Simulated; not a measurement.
input.yaml

```yaml
crystal:
  lattice:
    - [0.0, 4.328, 4.328]
    - [4.328, 0.0, 4.328]
    - [4.328, 4.328, 0.0]
  atoms:
    - { symbol: Ti, position: [0.0, 0.0, 0.0] }
    - { symbol: C, position: [0.25, 0.25, 0.25] }
    - { symbol: Ti, position: [0.0, 0.0, 0.5] }
    - { symbol: C, position: [0.25, 0.25, 0.75] }
    - { symbol: Ti, position: [0.0, 0.5, 0.0] }
    - { symbol: C, position: [0.25, 0.75, 0.25] }
    - { symbol: Ti, position: [0.0, 0.5, 0.5] }
    - { symbol: C, position: [0.25, 0.75, 0.75] }
    - { symbol: Ti, position: [0.5, 0.0, 0.0] }
    - { symbol: C, position: [0.75, 0.25, 0.25] }
    - { symbol: Ti, position: [0.5, 0.0, 0.5] }
    - { symbol: C, position: [0.75, 0.25, 0.75] }
    - { symbol: Ti, position: [0.5, 0.5, 0.0] }
    - { symbol: C, position: [0.75, 0.75, 0.25] }
    - { symbol: Ti, position: [0.5, 0.5, 0.5] }
    - { symbol: C, position: [0.75, 0.75, 0.75] }
    - { symbol: H, position: [0.6196116, 0.1196045, 0.1343966] }
basis:
  ecutwfc: 420.0
kpoints:
  mp_grid: { grid: [3, 3, 3] }
hamiltonian:
  xc: pbe
  pseudopotentials: { kind: paw, paw: { folder: soft_1 } }
scf:
  occupations: { method: fermi_dirac, width: 0.05 }
  lower_state_search: "off"
relax:
  f_tol: 0.03
  max_steps: 60
  adjacent_minimum: "off"
output:
  write_density: true
  write_potential: true
  elf: true
  volumetric_format: npy
```

Command:

```bash
$ dft run input.yaml --threads 2 --pin off --max-ram 5120MiB --backend cpu --events-out ev --progress --plain --runs-dir out
```

Hardware: 2 threads of Arm Neoverse V1, on a shared host.

Task: Roughly how long does this run take, and how much memory?

Result: 34 s, with a peak of 0.56 GiB, for 4 ionic steps.
